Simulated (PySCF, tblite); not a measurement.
**MePhSiClSBu (C11H17ClSSi): geometry, infrared bands, NMR shifts and electronic excitations**

Wanted: the infrared bands, NMR shifts and electronic excitations of MePhSiClSBu (C11H17ClSSi) (`CCCCS[Si@@](C)(Cl)c1ccccc1`), by calculation.

Programs: tblite 0.8.0 and PySCF 2.14.0, with density-fitted response routines of our own. Each step states its level of theory. These are calculated values for one molecule in the gas phase, unless marked as measured. Atoms are numbered from 0 throughout.

## Step 1: Starting geometry

31 atoms, charge 0, multiplicity 1; geometry from: force field or distance geometry start.

Bonds of the start (Å): C0–C1 1.52, C1–C2 1.54, C2–C3 1.51, C3–S4 1.83, S4–Si5 2.16, Si5–C6 1.89, Si5–Cl7 2.05, Si5–C8 1.89, C8–C9 1.40, C9–C10 1.38, C10–C11 1.39, C11–C12 1.39, C12–C13 1.39, C13–C8 1.39, C0–H14 1.09, C0–H15 1.11, C0–H16 1.08, C1–H17 1.09, C1–H18 1.08, C2–H19 1.10, C2–H20 1.08, C3–H21 1.08, C3–H22 1.11, C6–H23 1.08, C6–H24 1.08, C6–H25 1.10, C9–H26 1.08, C10–H27 1.08, C11–H28 1.08, C12–H29 1.08 and more.

## Step 2: Relaxing the molecule with GFN2-xTB

Job settings and geometry (Å):

```
{"job": {"kind": "relax", "xc": "GFN2-xTB", "basis": "xTB"}, "charge": 0, "multiplicity": 1}
C      1.762800     2.164700    -1.610700
C      1.746900     0.679300    -1.919200
C      2.162700    -0.148600    -0.683700
C      2.113200    -1.634400    -0.954500
S      0.451200    -2.265300    -1.386400
Si    -0.643500    -2.038700     0.459700
C     -2.151300    -3.166400     0.308700
Cl     0.550400    -2.626000     2.019800
C     -1.115000    -0.227000     0.725700
C     -1.646000     0.507700    -0.336500
C     -1.999200     1.834300    -0.188900
C     -1.842200     2.453800     1.042700
C     -1.333900     1.743700     2.121900
C     -0.968600     0.414100     1.951100
H      1.465000     2.743000    -2.490500
H      1.046700     2.397400    -0.800500
H      2.745800     2.495700    -1.294100
H      0.753300     0.363600    -2.230400
H      2.442400     0.465600    -2.722400
H      1.495000     0.100000     0.153100
H      3.169000     0.124900    -0.384700
H      2.739300    -1.903900    -1.796000
H      2.450800    -2.193400    -0.058500
H     -2.775500    -2.882300    -0.530700
H     -1.852600    -4.197300     0.160600
H     -2.772200    -3.126000     1.214300
H     -1.759500     0.032600    -1.300900
H     -2.394000     2.390200    -1.022200
H     -2.109500     3.495800     1.162000
H     -1.203600     2.223400     3.079300
H     -0.564100    -0.131900     2.793500
```

Launch:

```sh
$ OMP_NUM_THREADS=2 python probes_run.py task.json out
```

One launch serves the whole session: the jobs run in the order shown.

**Question.** This job is followed by: GFN2-xTB harmonic vibrations, gas phase; PBE0-D3(BJ)/def2-SVP geometry optimisation, gas phase; GIAO PBE0/pcSseg-1 NMR shielding, non-relativistic, gas phase; TDDFT CAM-B3LYP/def2-SVPD, vertical, gas phase, core orbitals frozen in the response; GIAO wB97X-D/pcSseg-1 NMR shielding, non-relativistic, gas phase. What will the session give for the following? strongest single infrared mode (GFN2-xTB); zero-point energy (GFN2-xTB); point group; rotational constants (main isotopes); ¹³C shifts against TMS (PBE0/pcSseg-1, means over atoms taken as alike); ¹H shifts against TMS (PBE0/pcSseg-1, means over atoms taken as alike); ³³S shifts against CS2 (PBE0/pcSseg-1); ²⁹Si shifts against TMS (PBE0/pcSseg-1); ³⁵Cl shifts against HCl (PBE0/pcSseg-1); potential on the surface of density 0.002 e/bohr³, 1st and 99th percentile; lowest singlet (CAM-B3LYP/def2-SVPD); brightest single state of those computed; lowest triplet; range of the shift of Cl7.

**Answer**, as computed:

| quantity | value |
| --- | --- |
| strongest single infrared mode (GFN2-xTB) | 825 cm⁻¹, 111 km/mol |
| zero-point energy (GFN2-xTB) | 157.1 kcal/mol |
| point group | C1 |
| rotational constants (main isotopes) | 0.56, 0.43, 0.33 GHz |
| ¹³C shifts against TMS (PBE0/pcSseg-1, means over atoms taken as alike) | 143.1, 140.1, 136.5, 134.1, 34.8, 33.3, 21.8, 14.7, 5.6 ppm |
| ¹H shifts against TMS (PBE0/pcSseg-1, means over atoms taken as alike) | 7.90, 7.53, 7.52, 3.18, 2.27, 1.31, 1.00, 0.70, 0.67, 0.57, -0.26 ppm |
| ³³S shifts against CS2 (PBE0/pcSseg-1) | -116 ppm |
| ²⁹Si shifts against TMS (PBE0/pcSseg-1) | 36.5 ppm |
| ³⁵Cl shifts against HCl (PBE0/pcSseg-1) | 3 ppm |
| measured, and computed on the same scale | Si5 δ 22.2, 36.5 ppm |
| potential on the surface of density 0.002 e/bohr³, 1st and 99th percentile | -0.86 V and 0.93 V |
| lowest singlet (CAM-B3LYP/def2-SVPD) | 5.32 eV (233 nm), f = 0.003 |
| brightest single state of those computed | state 8, 6.81 eV, f = 0.356 |
| lowest triplet | 4.00 eV |
| range of the shift of Cl7 | -3 to 3 ppm |

**Reading.** Relaxing lowered the energy by 0.033 eV in 11 steps; the close pair that moved most is C3–H22, from 1.109 to 1.090 Å (GFN2-xTB). All 87 modes are real, so the xTB geometry is a minimum. The strongest single mode, at 825 cm⁻¹, is spread over several atoms, H23, H24, C6, H25 among them. Unscaled tight-binding wavenumbers are off by several per cent, some by more. Its intensities can rank the bands wrongly. The start of the PBE0/def2-SVP relaxation was shaken at random by about 0.01 Å, so part of the energy gained, and of the first lengths quoted, undoes that. Relaxing lowered the energy by 0.241 eV in 10 steps; the close pair that moved most is S4–Si5, from 2.174 to 2.134 Å (PBE0/def2-SVP). The one measured ²⁹Si shift is missed by +14.3 ppm (computed less measured, unscaled). Vibration, temperature and solvent are missing from the calculation, and it holds one conformer, so part of the miss against the measured shifts is not the functional's. NICS(1)zz of -30 ppm above the planar ring from C8 marks a diatropic (aromatic) ring current. At PBE0/pcSseg-1, counted by nearest atom on the grid, the HOMO lies on S4 72 %, the LUMO on C8, C11 about 20 % each; C9 10 %. The lowest singlet, at 5.32 eV, is HOMO−2→LUMO 0.52, HOMO−1→LUMO+1 0.32 and is weak; of the 10 states computed, the strongest absorption comes from state 8 at 6.81 eV. The lowest triplet lies 1.33 eV below the lowest singlet (triplets in Tamm-Dancoff, singlets in full TDDFT). Across the 2 runs the shift of Cl7 moves most, between -3 (wB97X-D/pcSseg-1) and 3 ppm (PBE0/pcSseg-1). Part of that comes from the computed reference.

**Sources of the measured values.**

U. Herzog, Habilitationsschrift, TU Bergakademie Freiberg, 2002/2003 reports, for a solution: ²⁹Si shift of Si5 against TMS 22.2 ppm.

Wall-clock times with 31 atoms in the input: PBE0/pcSseg-1 NMR shielding in PySCF, 1.8 min; wB97X-D/pcSseg-1 NMR shielding in PySCF, 2 min; TDDFT CAM-B3LYP/def2-SVPD in PySCF, 4.2 min; PBE0-D3(BJ)/def2-SVP geometry optimisation in PySCF, 7 min. They ran on 2 threads of Intel Xeon Platinum 8488C. Each time covers all that its run computed. The hosts were shared with other jobs.
